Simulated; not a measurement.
# Ta2Si: properties of a relaxed candidate, part 3 of 3

The task, for Ta2Si: compute bands, density of states and charges, tighten the relaxation and compute its phonons.

DFT PBE, scalar-relativistic, plane waves, PAW.

## Step 5: Force constants and dispersion

Input file input.yaml:

```yaml
crystal:
  lattice:
    - [-3.0966921025, 3.0966921025, 2.542478759]
    - [3.0966921025, -3.0966921025, 2.542478759]
    - [3.0966921025, 3.0966921025, -2.542478759]
  atoms:
    - { symbol: Ta, position: [0.6628167159, 0.8371832841, 0.5] }
    - { symbol: Ta, position: [0.8371832841, 0.3371832841, 0.1743665682] }
    - { symbol: Ta, position: [0.3371832841, 0.1628167159, 0.5] }
    - { symbol: Ta, position: [0.1628167159, 0.6628167159, 0.8256334318] }
    - { symbol: Si, position: [0.25, 0.25, 0.0] }
    - { symbol: Si, position: [0.75, 0.75, 0.0] }
basis:
  ecutwfc: 420
kpoints:
  mp_grid: { grid: [10, 10, 10] }
hamiltonian:
  xc: pbe
scf:
  occupations: { method: fermi_dirac, width: 0.15 }
output:
  eigenvalues: true
phonons:
  method: dfpt
  eigenvectors: true
  qmesh: [2, 2, 2]
  temperatures: { t_max: 1000, t_step: 100 }
  qpath:
    path:
      - [[0.0, 0.0, 0.0], [0.0, 0.0, 0.5], [-0.5, 0.5, 0.5], [0.0, 0.0, 0.0], [0.41852278, 0.41852278, -0.41852278]]
      - [[-0.41852278, 0.58147722, 0.41852278], [-0.5, 0.5, 0.5]]
      - [[0.0, 0.0, 0.5], [0.25, 0.25, 0.25], [0.0, 0.5, 0.0], [0.0, 0.0, 0.0]]
    npoints: 8
```

On the command line:

```
dft run input.yaml --threads 1 --pin off --max-ram 2560MiB --backend cpu --events-out ev --progress --plain --runs-dir out
```

Output:

```text
Warning: phonons: the dynamical matrix that this run interpolates holds no multipole term above the dipole-dipole one, and a site of this crystal is no centre of inversion, so its interpolated transverse optical and acoustic branches and sound speeds can stay off near Gamma, and the density of states and the thermodynamics with them. What a run solves at a wave vector of phonons.qpoints, Gamma apart, where the deck admits one, is free of this, and under fd what a larger phonons.supercell samples
Warning: RAYON_NUM_THREADS=1 ignored (pool sized by the plan → 1); use --threads N
band count auto-derived: 37 (N_el = 60.0; filled up to band 30; 36 by the electrons, moments and atoms)
Engine: dft, x86_64-unknown-linux-gnu
Pseudopotentials: kind: paw
Pseudopotential: Ta, paw, valence charge 13, recommended cutoff 420 eV (normal), Ta.paw
Pseudopotential: Si, paw, valence charge 4, recommended cutoff 420 eV (normal), Si.paw
Functional definition: PBE
  parameter kappa = 0.804
  parameter beta = 0.06672455060314922
  exchange = pbe_x(kappa = kappa, mu = beta*pi^2/3)
  correlation = pbe_c(beta = beta)
Crystal: 6 atoms, lattice volume = 97.524 Å³
Basis set: ecut = 420 eV, 1945 PW (Γ), exchange–correlation on 72×72×72 points (8 copies of the dense FFT grid, shifted against one another)
Bands: 37, of which v1, the nominal top of the filled ones, is band 30 counted from 1 (29 counted from 0)
Symmetry: 16 space group operations
k-points: 102 of 1000
Non-local potential: Ta, projectors of the file, l = 0: 3, l = 1: 2, l = 2: 2, l = 3: 1
Non-local potential: Si, projectors of the file, l = 0: 2, l = 1: 2, l = 2: 2
PAW form: soft (Blöchl's): semilocal exchange-correlation on the pseudo side does not see the compensation charge
PAW one-centre angular grid: Ta, 590 points (default); XC on 64 Gauss nodes
PAW one-centre angular grid: Si, 110 points (default); XC on 64 Gauss nodes
Initial density: superposition of atomic densities (neutral atoms: chi_scale 0, normalization atom), corrected by the library's trained network
Initial wavefunctions: pseudopotential atomic-orbital guess
Functional: x = pbe(κ = 0.804, μ = 0.2195149727645171), c = pbe(β = 0.06672455060314922)
SCF iter   1: F=—  HF=-41004.122537 eV  |F-HF|=—  |Δ(HF+E_count)|=         —  Δρ=2.77e-3  dr2=5.60e-3  ethr=1.77e-3  ⟨swp⟩=5.4  Hψ=15774  notcnv=0
preconditioner: auto → Kerker (q_TF=auto, 2.516 Å⁻¹)  [metal: Δε(μ)=0.019 eV  Ē_g=5.632 eV  σ=0.150 eV  W_gap=0.03  n_scr=18 (ndim 8)  ℏωp=19.9 eV  f_vac=0.000  D(μ)=3.56/eV (n_scr^D=18)]
SCF iter   2: F=—  HF=-41004.122288 eV  |F-HF|=—  |Δ(HF+E_count)|=   2.50e-4  Δρ=1.72e-3  dr2=2.60e-3  ethr=9.34e-6  ⟨swp⟩=2.0  Hψ=6784  notcnv=0
SCF iter   3: F=—  HF=-41004.122180 eV  |F-HF|=—  |Δ(HF+E_count)|=   1.08e-4  Δρ=2.56e-4  dr2=1.08e-4  ethr=4.33e-6  ⟨swp⟩=2.0  Hψ=5194  notcnv=0
SCF iter   4: F=—  HF=-41004.122165 eV  |F-HF|=—  |Δ(HF+E_count)|=   1.49e-5  Δρ=1.18e-4  dr2=2.04e-5  ethr=1.80e-7  ⟨swp⟩=2.0  Hψ=4964  notcnv=0
SCF iter   5: F=—  HF=-41004.122163 eV  |F-HF|=—  |Δ(HF+E_count)|=   1.66e-6  Δρ=1.29e-5  dr2=1.73e-7  ethr=3.40e-8  ⟨swp⟩=2.0  Hψ=5223  notcnv=0
SCF iter   6: F=—  HF=-41004.122163 eV  |F-HF|=—  |Δ(HF+E_count)|=   5.24e-7  Δρ=2.10e-6  dr2=4.85e-9  ethr=2.89e-10  ⟨swp⟩=2.0  Hψ=5424  notcnv=0
SCF iter   7: F=—  HF=-41004.122163 eV  |F-HF|=—  |Δ(HF+E_count)|=  5.09e-10  Δρ=3.35e-7  dr2=1.18e-10  ethr=8.08e-12  ⟨swp⟩=2.0  Hψ=5160  notcnv=0
SCF iter   8: F=-41004.122163 eV  HF=-41004.122163 eV  |F-HF|=2.18e-11  |Δ(HF+E_count)|=  2.91e-11  Δρ=6.04e-8  dr2=6.97e-12  ethr=1.00e-12  ⟨swp⟩=6.6  Hψ=18832  notcnv=0
SCF 1 converged in 8 iterations: F = -41004.122163 eV  dr2 = 6.97e-12
Initial density: read from a saved state, or passed on in memory by an earlier SCF of this step, an earlier step, the calling program or the single point that the run made first
iter 1 solved again at ethr=2.31e-7 eV; its pass at ethr=3.10e-3 eV (dr2=1.39e-4 eV) is discarded
SCF iter   1: F=—  HF=-41004.122163 eV  |F-HF|=—  |Δ(HF+E_count)|=         —  Δρ=8.63e-7  dr2=1.44e-9  ethr=2.31e-7  ⟨swp⟩=3.1  Hψ=24981  notcnv=0
eigensolver tolerance schedule: the retry pair's looser diagonalisation over-reported the residual by 96265.82 of it (diagonalisation noise at an unbounded share of the residual, at the tolerance the schedule requests for it); recorded, not acted on — ethr = c·dr2/N_el stays at c = 1.0e-1
preconditioner: auto → Kerker (q_TF=auto, 2.516 Å⁻¹)  [metal: Δε(μ)=0.022 eV  Ē_g=5.625 eV  σ=0.150 eV  W_gap=0.04  n_scr=18 (ndim 8)  ℏωp=19.9 eV  f_vac=0.000  D(μ)=3.57/eV (n_scr^D=18)]
SCF iter   2: F=—  HF=-41004.122163 eV  |F-HF|=—  |Δ(HF+E_count)|=   1.94e-7  Δρ=4.45e-7  dr2=4.22e-10  ethr=2.40e-12  ⟨swp⟩=4.0  Hψ=11628  notcnv=0
SCF iter   3: F=—  HF=-41004.122163 eV  |F-HF|=—  |Δ(HF+E_count)|=  8.73e-11  Δρ=2.90e-7  dr2=1.83e-10  ethr=1.00e-12  ⟨swp⟩=1.0  Hψ=3774  notcnv=0
SCF iter   4: F=—  HF=-41004.122163 eV  |F-HF|=—  |Δ(HF+E_count)|=  4.37e-11  Δρ=1.64e-7  dr2=5.83e-11  ethr=1.00e-12  ⟨swp⟩=1.0  Hψ=3774  notcnv=0
SCF iter   5: F=—  HF=-41004.122163 eV  |F-HF|=—  |Δ(HF+E_count)|=  2.18e-11  Δρ=7.72e-8  dr2=1.22e-11  ethr=1.00e-12  ⟨swp⟩=1.0  Hψ=3774  notcnv=0
SCF iter   6: F=-41004.122163 eV  HF=-41004.122163 eV  |F-HF|=2.18e-11  |Δ(HF+E_count)|=  2.91e-11  Δρ=5.16e-8  dr2=5.25e-12  ethr=1.00e-12  ⟨swp⟩=3.0  Hψ=6824  notcnv=0
SCF 2 converged in 6 iterations: F = -41004.122163 eV  dr2 = 5.25e-12
phonons: the bands overlap, so this run is a metal and interpolates without the dipole-dipole term. If the crystal is really an insulator or semiconductor, its LO-TO splitting is missing
NSCF: frozen V_eff on 102 k-points
WARN: eigensolver did not converge in 10 slots of this pass, the one above among them; of largest residual over every band (k=101): 1 band(s) unlocked (lowest unlocked band 36, counted from 0; max residual 1.98e-4 eV among the unlocked bands, 1.98e-4 eV over every band); of lowest unlocked band (k=10): band 36
NSCF: frozen V_eff on 504 k-points
DFPT response loops at q = (0, 0, 0) (fractional): preconditioner auto → Kerker (q_TF=auto, 2.516 Å⁻¹) (partly filled bands, converged f_vac=0.000); β = 1.00, the filter's whole step (`scf.mixing.beta` (0.50) is not read by the response loops under this deck's `scf.mixing.preconditioner`; to damp them name `kerker` or `kerker_dos`, under which they read `scf.mixing.beta`, and type it under 1.00, their step now; both keys bind the ground state too); Broyden in place of MSR1
the response loops of the zone centre start from zero, take more passes and end by a threshold: the memory limit or budget leaves too little room for the subspace of the ground state's own states beside the solves, or none could be made (phonons.method)
NSCF: frozen V_eff on 1008 k-points
NSCF: frozen V_eff on 1008 k-points
DFPT response loops at q = (0, 0, -0.5) (fractional): mixed as the last ones told, above
phonons.qmesh, q = [0.0000, 0.0000, -0.5000]: its response loops start from zero, take more passes and end by a threshold: the memory limit or budget leaves too little room for the subspace of the ground state's own states beside the solves, or none could be made (phonons.method)
```

It took 57 min on 1 thread of Intel Xeon at 2.50GHz (Skylake/Cascade Lake), shared host.

Time ran out before the run ended; nothing from it is used below.

## Step 6: Linear response at Γ

input.yaml, as its differences from that of step 5:

```diff
@@ -25,9 +25 @@
   eigenvectors: true
-  qmesh: [2, 2, 2]
-  temperatures: { t_max: 1000, t_step: 100 }
-  qpath:
-    path:
-      - [[0.0, 0.0, 0.0], [0.0, 0.0, 0.5], [-0.5, 0.5, 0.5], [0.0, 0.0, 0.0], [0.41852278, 0.41852278, -0.41852278]]
-      - [[-0.41852278, 0.58147722, 0.41852278], [-0.5, 0.5, 0.5]]
-      - [[0.0, 0.0, 0.5], [0.25, 0.25, 0.25], [0.0, 0.5, 0.0], [0.0, 0.0, 0.0]]
-    npoints: 8
```

On the command line:

```
dft run input.yaml --threads 1 --pin off --max-ram 2560MiB --backend cpu --events-out ev --progress --plain --runs-dir out
```

Output:

```text
Warning: RAYON_NUM_THREADS=1 ignored (pool sized by the plan → 1); use --threads N
band count auto-derived: 37 (N_el = 60.0; filled up to band 30; 36 by the electrons, moments and atoms)
Engine: dft, x86_64-unknown-linux-gnu
Pseudopotentials: kind: paw
Pseudopotential: Ta, paw, valence charge 13, recommended cutoff 420 eV (normal), Ta.paw
Pseudopotential: Si, paw, valence charge 4, recommended cutoff 420 eV (normal), Si.paw
Functional definition: PBE
  parameter kappa = 0.804
  parameter beta = 0.06672455060314922
  exchange = pbe_x(kappa = kappa, mu = beta*pi^2/3)
  correlation = pbe_c(beta = beta)
Crystal: 6 atoms, lattice volume = 97.524 Å³
Basis set: ecut = 420 eV, 1945 PW (Γ), exchange–correlation on 72×72×72 points (8 copies of the dense FFT grid, shifted against one another)
Bands: 37, of which v1, the nominal top of the filled ones, is band 30 counted from 1 (29 counted from 0)
Symmetry: 16 space group operations
k-points: 504 of 1000 (irreducible under 1 space group operation, time reversal used)
Non-local potential: Ta, projectors of the file, l = 0: 3, l = 1: 2, l = 2: 2, l = 3: 1
Non-local potential: Si, projectors of the file, l = 0: 2, l = 1: 2, l = 2: 2
PAW form: soft (Blöchl's): semilocal exchange-correlation on the pseudo side does not see the compensation charge
PAW one-centre angular grid: Ta, 590 points (default); XC on 64 Gauss nodes
PAW one-centre angular grid: Si, 110 points (default); XC on 64 Gauss nodes
Initial density: superposition of atomic densities (neutral atoms: chi_scale 0, normalization atom), corrected by the library's trained network
Initial wavefunctions: pseudopotential atomic-orbital guess
Functional: x = pbe(κ = 0.804, μ = 0.2195149727645171), c = pbe(β = 0.06672455060314922)
SCF iter   1: F=—  HF=-41004.122530 eV  |F-HF|=—  |Δ(HF+E_count)|=         —  Δρ=2.77e-3  dr2=5.60e-3  ethr=1.77e-3  ⟨swp⟩=5.3  Hψ=77974  notcnv=0
preconditioner: auto → Kerker (q_TF=auto, 2.516 Å⁻¹)  [metal: Δε(μ)=0.019 eV  Ē_g=5.632 eV  σ=0.150 eV  W_gap=0.03  n_scr=18 (ndim 8)  ℏωp=19.9 eV  f_vac=0.000  D(μ)=3.56/eV (n_scr^D=18)]
SCF iter   2: F=—  HF=-41004.122287 eV  |F-HF|=—  |Δ(HF+E_count)|=   2.44e-4  Δρ=1.72e-3  dr2=2.60e-3  ethr=9.34e-6  ⟨swp⟩=2.0  Hψ=34689  notcnv=0
SCF iter   3: F=—  HF=-41004.122180 eV  |F-HF|=—  |Δ(HF+E_count)|=   1.06e-4  Δρ=2.56e-4  dr2=1.09e-4  ethr=4.33e-6  ⟨swp⟩=2.0  Hψ=25750  notcnv=0
SCF iter   4: F=—  HF=-41004.122166 eV  |F-HF|=—  |Δ(HF+E_count)|=   1.42e-5  Δρ=1.18e-4  dr2=2.04e-5  ethr=1.81e-7  ⟨swp⟩=2.0  Hψ=24460  notcnv=0
SCF iter   5: F=—  HF=-41004.122162 eV  |F-HF|=—  |Δ(HF+E_count)|=   3.73e-6  Δρ=1.28e-5  dr2=1.68e-7  ethr=3.39e-8  ⟨swp⟩=2.0  Hψ=25855  notcnv=0
SCF iter   6: F=—  HF=-41004.122163 eV  |F-HF|=—  |Δ(HF+E_count)|=   4.87e-7  Δρ=1.97e-6  dr2=3.71e-9  ethr=2.80e-10  ⟨swp⟩=2.0  Hψ=26776  notcnv=0
SCF iter   7: F=—  HF=-41004.122163 eV  |F-HF|=—  |Δ(HF+E_count)|=  1.96e-10  Δρ=3.04e-7  dr2=9.80e-11  ethr=6.18e-12  ⟨swp⟩=2.2  Hψ=27549  notcnv=0
SCF iter   8: F=-41004.122163 eV  HF=-41004.122163 eV  |F-HF|=0.00e0  |Δ(HF+E_count)|=  2.18e-11  Δρ=5.11e-8  dr2=4.46e-12  ethr=1.00e-12  ⟨swp⟩=6.6  Hψ=91293  notcnv=0
SCF 1 converged in 8 iterations: F = -41004.122163 eV  dr2 = 4.46e-12
DFPT response loops at Γ: preconditioner auto → Kerker (q_TF=auto, 2.516 Å⁻¹) (partly filled bands, converged f_vac=0.000); β = 1.00, the filter's whole step (`scf.mixing.beta` (0.50) is not read by the response loops under this deck's `scf.mixing.preconditioner`; to damp them name `kerker` or `kerker_dos`, under which they read `scf.mixing.beta`, and type it under 1.00, their step now; both keys bind the ground state too); Broyden in place of MSR1
the run's response loops start from zero, take more passes and end by a threshold: the memory limit or budget leaves too little room for the subspace of the ground state's own states beside the solves, or none could be made (phonons.method)
```

Wall time 19 min (1 thread of Intel Xeon at 2.50GHz (Skylake/Cascade Lake), shared host).

The run hit its time limit, so its numbers aren't used.

## Step 7: Outcome

This closing draws on all 3 parts.

| quantity | value |
| --- | --- |
| gap | none (metal) |
| states at the Fermi level | 2.75 per eV per cell |
| Bader charges | Ta +0.61, Si -1.22 e |

It comes out metallic. Of the projected weight within 0.25 eV of the Fermi level, the largest part is Ta 5d (91 %). Charge transfer between the atoms is strong (Bader charges up to 1.2 e). Spin-orbit coupling is left out, which matters for the bands of Ta.
